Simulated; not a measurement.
# GeAs (quartet): trial inputs and their diagnosis

2 inputs are run for GeAs (quartet) as typed; the log has to tell whether the result can be used and what must change.

The runs use an electronic-structure code, Gaussian basis; the settings change from run to run.

15 further runs of the same task are left out: 4 that didn't finish, 11 set aside as unsound or not needed. Runs told in other sessions of the task aren't counted.

**1. What is computed**

The geometry is a PBE0/def2-TZVP stationary point (not a proven minimum). No spin-orbit coupling is included. The filled d shell of Ge, As may be among the frozen orbitals whatever the setting's name suggests.

2 atoms, charge 0, spin multiplicity 4.

Atoms are counted from 1 here; the program's logs count them from 0.

Bond lengths: Ge1–As2 2.531 Å.

**2. Input 1**

Contents of in.yaml:

```yaml
crystal:
  periodic: [false, false, false]
  atoms:
    - {symbol: Ge, position_ang: [0.000000, 0.000000, 0.000000]}
    - {symbol: As, position_ang: [0.000000, 0.000000, 2.531100]}
basis:
  gaussian: {orbitals: 6-31G}
magnetization: {spin_polarized: false, initial_magnetization: 3}
correlation: {method: fic_mrcisd_q_relaxed, electrons: outside_noble_gas, active_space: {window: {electrons: 9, orbitals: 6}, states: [{multiplicity: 4, weights: [0.5, 1, 1, 0.5]}]}}
```

Run with:

```sh
> dft run in.yaml --threads 1 --pin off --events-out ev --progress --plain --max-ram 2393MiB
```

The log of the run:

```text
Functional definition: HF
  name "HF"
  cite "Fock, Z. Phys. 61, 126 (1930) doi:10.1007/BF01340294"
  parent pbe
  exchange = exact_x
  correlation = 0
847 factors; integrals over basis functions are off by at most 4.3e-8 eV
mean field evaluation 1: about -117249.0605 eV, gradient 5.4e0 eV
mean field evaluation 2: about -117249.0962 eV, gradient 5.4e0 eV
mean field evaluation 4: about -117249.4801 eV, gradient 1.0e0 eV
mean field evaluation 8: about -117249.4933 eV, gradient 1.4e-1 eV
mean field evaluation 16: about -117247.9970 eV, gradient 6.3e0 eV
mean field evaluation 32: about -117248.6867 eV, gradient 1.5e-6 eV
mean field evaluation 64: about -117249.4869 eV, gradient 3.3e-1 eV
mean field evaluation 96: about -117248.6867 eV, gradient 1.4e-5 eV
mean field -117249.49360094 eV, -4308.8394152733 hartree, gradient 4.1e-6 eV, S^2 3.750000; 12 other end points of the search recorded, 0 dependent functions left out
[... 1 line left out ...]
state -117249.42445335 eV, -4308.8368741462 hartree
state -117248.58735464 eV, -4308.8061113362 hartree
state -117248.33470705 eV, -4308.7968267085 hartree
state -117245.72230004 eV, -4308.7008225215 hartree
contracted CI cycle   1: correlation 0.00000000 eV, 0.0000000000 hartree, residual 9.34e0 eV
contracted CI cycle   2: correlation -1.83688927 eV, -0.0675044356 hartree, residual 2.15e0 eV
contracted CI cycle   3: correlation -1.95989296 eV, -0.0720247378 hartree, residual 6.32e-1 eV
contracted CI cycle   4: correlation -1.97167071 eV, -0.0724575621 hartree, residual 2.36e-1 eV
contracted CI cycle   5: correlation -1.97288876 eV, -0.0725023246 hartree, residual 6.87e-2 eV
contracted CI cycle   6: correlation -1.97300179 eV, -0.0725064785 hartree, residual 2.24e-2 eV
contracted CI cycle   7: correlation -1.97301690 eV, -0.0725070338 hartree, residual 9.13e-3 eV
contracted CI cycle   8: correlation -1.97301942 eV, -0.0725071263 hartree, residual 3.55e-3 eV
contracted CI cycle   9: correlation -1.97301974 eV, -0.0725071381 hartree, residual 1.26e-3 eV
state -117249.42445335 eV, -4308.8368741462 hartree; corrected -117251.54500177 eV, -4308.9148028633 hartree
contracted CI cycle   1: correlation 0.00000000 eV, 0.0000000000 hartree, residual 9.39e0 eV
contracted CI cycle   2: correlation -2.08678237 eV, -0.0766878375 hartree, residual 2.46e0 eV
contracted CI cycle   3: correlation -2.31575926 eV, -0.0851025831 hartree, residual 1.30e0 eV
contracted CI cycle   4: correlation -2.38131905 eV, -0.0875118609 hartree, residual 6.47e-1 eV
contracted CI cycle   5: correlation -2.40001565 eV, -0.0881989484 hartree, residual 3.15e-1 eV
contracted CI cycle   6: correlation -2.40389661 eV, -0.0883415710 hartree, residual 1.41e-1 eV
contracted CI cycle   7: correlation -2.40469127 eV, -0.0883707741 hartree, residual 6.69e-2 eV
contracted CI cycle   8: correlation -2.40489743 eV, -0.0883783504 hartree, residual 3.54e-2 eV
contracted CI cycle   9: correlation -2.40493914 eV, -0.0883798835 hartree, residual 1.44e-2 eV
contracted CI cycle  10: correlation -2.40494527 eV, -0.0883801085 hartree, residual 6.81e-3 eV
contracted CI cycle  11: correlation -2.40494655 eV, -0.0883801556 hartree, residual 2.22e-3 eV
contracted CI cycle  12: correlation -2.40494669 eV, -0.0883801608 hartree, residual 7.43e-4 eV
contracted CI cycle  13: correlation -2.40494671 eV, -0.0883801614 hartree, residual 2.78e-4 eV
state -117248.58735464 eV, -4308.8061113362 hartree; corrected -117251.50099432 eV, -4308.9131856193 hartree
contracted CI cycle   1: correlation 0.00000000 eV, 0.0000000000 hartree, residual 9.38e0 eV
contracted CI cycle   2: correlation -1.97433932 eV, -0.0725556317 hartree, residual 2.27e0 eV
contracted CI cycle   3: correlation -2.13269507 eV, -0.0783750983 hartree, residual 1.09e0 eV
contracted CI cycle   4: correlation -2.16635113 eV, -0.0796119355 hartree, residual 3.70e-1 eV
contracted CI cycle   5: correlation -2.17171642 eV, -0.0798091063 hartree, residual 1.96e-1 eV
[... 263 lines left out ...]
contracted CI cycle 253: correlation -2.49051652 eV, -0.0915247940 hartree, residual 3.97e-2 eV
contracted CI cycle 254: correlation -2.49052611 eV, -0.0915251465 hartree, residual 3.02e-2 eV
contracted CI cycle 255: correlation -2.49048849 eV, -0.0915237641 hartree, residual 1.46e-1 eV
contracted CI cycle 256: correlation -2.49054121 eV, -0.0915257012 hartree, residual 2.16e-2 eV
contracted CI cycle 257: correlation -2.49054499 eV, -0.0915258403 hartree, residual 2.99e-2 eV
contracted CI cycle 258: correlation -2.49054237 eV, -0.0915257439 hartree, residual 1.98e-2 eV
contracted CI cycle 259: correlation -2.49054693 eV, -0.0915259117 hartree, residual 2.68e-2 eV
contracted CI cycle 260: correlation -2.49055921 eV, -0.0915263630 hartree, residual 4.76e-2 eV
contracted CI cycle 261: correlation -2.49054941 eV, -0.0915260025 hartree, residual 1.28e-2 eV
contracted CI cycle 262: correlation -2.49055126 eV, -0.0915260706 hartree, residual 1.23e-2 eV
contracted CI cycle 263: correlation -2.49054715 eV, -0.0915259197 hartree, residual 4.03e-2 eV
contracted CI cycle 264: correlation -2.49055408 eV, -0.0915261743 hartree, residual 1.06e-2 eV
contracted CI cycle 265: correlation -2.49055505 eV, -0.0915262099 hartree, residual 2.00e-2 eV
contracted CI cycle 266: correlation -2.49055419 eV, -0.0915261785 hartree, residual 1.06e-2 eV
contracted CI cycle 267: correlation -2.49055613 eV, -0.0915262498 hartree, residual 1.97e-2 eV
contracted CI cycle 268: correlation -2.49059152 eV, -0.0915275502 hartree, residual 2.37e-1 eV
contracted CI cycle 269: correlation -2.49055702 eV, -0.0915262824 hartree, residual 8.26e-3 eV
contracted CI cycle 270: correlation -2.49055805 eV, -0.0915263203 hartree, residual 9.05e-3 eV
contracted CI cycle 271: correlation -2.49055659 eV, -0.0915262667 hartree, residual 1.54e-2 eV
contracted CI cycle 272: correlation -2.49056010 eV, -0.0915263954 hartree, residual 1.36e-2 eV
contracted CI cycle 273: correlation -2.49056411 eV, -0.0915265429 hartree, residual 6.17e-2 eV
contracted CI cycle 274: correlation -2.49056007 eV, -0.0915263943 hartree, residual 1.40e-2 eV
contracted CI cycle 275: correlation -2.49069414 eV, -0.0915313215 hartree, residual 6.96e-1 eV
contracted CI cycle 276: correlation -2.49055471 eV, -0.0915261975 hartree, residual 1.98e-2 eV
contracted CI cycle 277: correlation -2.49050841 eV, -0.0915244959 hartree, residual 1.09e-1 eV
contracted CI cycle 278: correlation -2.49054979 eV, -0.0915260168 hartree, residual 1.39e-2 eV
contracted CI cycle 279: correlation -2.49058330 eV, -0.0915272482 hartree, residual 2.29e-1 eV
contracted CI cycle 280: correlation -2.49055118 eV, -0.0915260677 hartree, residual 1.15e-2 eV
contracted CI cycle 281: correlation -2.49055369 eV, -0.0915261598 hartree, residual 4.03e-2 eV
contracted CI cycle 282: correlation -2.49055093 eV, -0.0915260585 hartree, residual 1.22e-2 eV
contracted CI cycle 283: correlation -2.49055395 eV, -0.0915261695 hartree, residual 8.39e-3 eV
contracted CI cycle 284: correlation -2.49055777 eV, -0.0915263100 hartree, residual 1.54e-2 eV
contracted CI cycle 285: correlation -2.49055393 eV, -0.0915261686 hartree, residual 7.41e-3 eV
contracted CI cycle 286: correlation -2.49055498 eV, -0.0915262074 hartree, residual 4.57e-3 eV
contracted CI cycle 287: correlation -2.49055398 eV, -0.0915261704 hartree, residual 3.17e-2 eV
contracted CI cycle 288: correlation -2.49055493 eV, -0.0915262054 hartree, residual 4.52e-3 eV
contracted CI cycle 289: correlation -2.49055577 eV, -0.0915262365 hartree, residual 1.75e-2 eV
contracted CI cycle 290: correlation -2.49055506 eV, -0.0915262103 hartree, residual 4.04e-3 eV
contracted CI cycle 291: correlation -2.49055553 eV, -0.0915262274 hartree, residual 3.84e-3 eV
contracted CI cycle 292: correlation -2.49055500 eV, -0.0915262082 hartree, residual 7.97e-3 eV
contracted CI cycle 293: correlation -2.49055556 eV, -0.0915262286 hartree, residual 6.70e-3 eV
contracted CI cycle 294: correlation -2.49055633 eV, -0.0915262570 hartree, residual 6.32e-3 eV
contracted CI cycle 295: correlation -2.49055594 eV, -0.0915262426 hartree, residual 1.26e-2 eV
contracted CI cycle 296: correlation -2.49055631 eV, -0.0915262564 hartree, residual 5.97e-3 eV
contracted CI cycle 297: correlation -2.49056175 eV, -0.0915264561 hartree, residual 4.73e-2 eV
contracted CI cycle 298: correlation -2.49055735 eV, -0.0915262944 hartree, residual 9.54e-3 eV
contracted CI cycle 299: correlation -2.49055944 eV, -0.0915263711 hartree, residual 2.02e-2 eV
contracted CI cycle 300: correlation -2.49055458 eV, -0.0915261926 hartree, residual 1.12e-2 eV
state -117245.72230004 eV, -4308.7008225215 hartree; corrected -117248.92080473 eV, -4308.8183654008 hartree
WARN: the results are in doubt because the states' residual is 1.1e-2 eV, above 1.5e-3 eV
Total energy: -117250.82388698 eV, -4308.8883023835 hartree
In doubt: the states' residual is 1.1e-2 eV, above 1.5e-3 eV
```

Run time: 15 s. Hardware: 1 thread of Arm Neoverse V1, shared host.

Diagnosis: The run did not converge.

**3. Input 2**

Contents of in.yaml:

```yaml
crystal:
  periodic: [false, false, false]
  atoms:
    - {symbol: Ge, position_ang: [0.000000, 0.000000, 0.000000]}
    - {symbol: As, position_ang: [0.000000, 0.000000, 2.531100]}
basis:
  gaussian: {orbitals: pcseg-2, point_charges: [{charge: 0.50, position_ang: [3.217, 0.266, -0.813]}]}
magnetization: {spin_polarized: false, initial_magnetization: 3}
hamiltonian: {xc: r2scan}
correlation: {method: fic_mrcisd_q, electrons: outside_noble_gas, active_space: {window: {electrons: 5, orbitals: 5}}}
scf: {omitted_lower_state_checks: [cluster_reference]}
```

Launched as before.

The log of the run:

```text
Error: invalid value for `correlation.active_space`: it starts from restricted Hartree–Fock orbitals; set hamiltonian.xc: hf without magnetization.spin_polarized
```

Wall time 0.03 s (1 thread of Arm Neoverse V1, shared host).

Diagnosis: The run was refused. An active space is asked on a functional's orbitals. To mend it, start from Hartree-Fock.

**4. Summary**

```csv
input,level,ended,cause,time
1,"MRCISD+Q(relaxed)(9,6)/6-31G",not converged,see the log,15 s
2,"MRCISD+Q(5,5)/pcseg-2",refused,an active space is asked on a functional's orbitals,0.03 s
```

1 not converged, 1 refused.
